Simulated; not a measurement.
Al2Os under changes of volume

One of the cells (13.777 Å³/atom); the others are scaled copies at fixed shape and fractional positions:

```
CELL_PARAMETERS angstrom
-1.57766 1.57766 4.15127
1.57766 -1.57766 4.15127
1.57766 1.57766 -4.15127
ATOMIC_POSITIONS crystal
Os 0.00000 0.00000 0.00000
Al 0.66133 0.66133 0.00000
Al 0.33867 0.33867 0.00000
```

The cell comes from a database or a generator and needn't be the stable form of this composition.

| Quantity | Value |
| --- | --- |
| Program | unnamed code |
| Functional | PBE |
| Potentials or basis | built-in PAW |
| Cutoff | 420 eV (not typed: the program's choice for these potentials) |
| k mesh | 12 × 12 × 12 |
| Occupations | fermi-dirac, width 0.05 eV |
| Spin | no spin polarisation |

| volume (Å³/atom) | energy over the lowest point (meV/atom) | pressure (GPa) | gap on the mesh (eV) | largest force (eV/Å) |
| --- | --- | --- | --- | --- |
| 12.950 | 64.27 | 19.5 | 0.37 | 0.350 |
| 13.226 | 35.55 | 14.0 | 0.37 | 0.263 |
| 13.501 | ? | ? | ? | ? |
| 13.777 | 4.27 | 4.5 | 0.37 | 0.108 |
| 14.052 | 0.00 | 0.5 | 0.36 | 0.039 |
| 14.328 | 2.32 | -3.1 | 0.36 | 0.025 |
| 14.603 | 10.56 | -6.4 | 0.35 | 0.085 |

**Question.** What does the run at 13.501 Å³/atom give?

**Answer.** Energy over the lowest point 15.85 meV/atom; pressure 9.0 GPa; gap on the mesh 0.37 eV; largest force 0.182 eV/Å.

Worked out: A Birch-Murnaghan fit of order 3 (a polynomial in V^(-2/3)) to the other rows has its minimum at 14.09 Å³/atom with B0 = V·E''(V) = 193 GPa and B' = 4.2 at fixed shape and positions, which overstates the stiffness. It gives 15.89 meV/atom at 13.501 Å³/atom, against the run's 15.85, and -dE/dV = 9.0 GPa, against 9.0. 

Energies are extrapolated to zero smearing.

Caveats: spin-orbit coupling is left out, which moves the levels of the heavy elements.

A mesh can miss the band edges.

Timing: 7 timed runs behind this (PBE single point; inputs of 3 atoms) needed 2.7 to 5.8 s of wall time each (median 3 s), on 2 threads of Intel Xeon at 2.7 GHz. Launch command: `dft run input.yaml --threads 2 --pin off --max-ram 5120MiB --backend cpu --events-out ev --progress --plain --runs-dir out`. The hosts were shared with other jobs. The program was a development build.
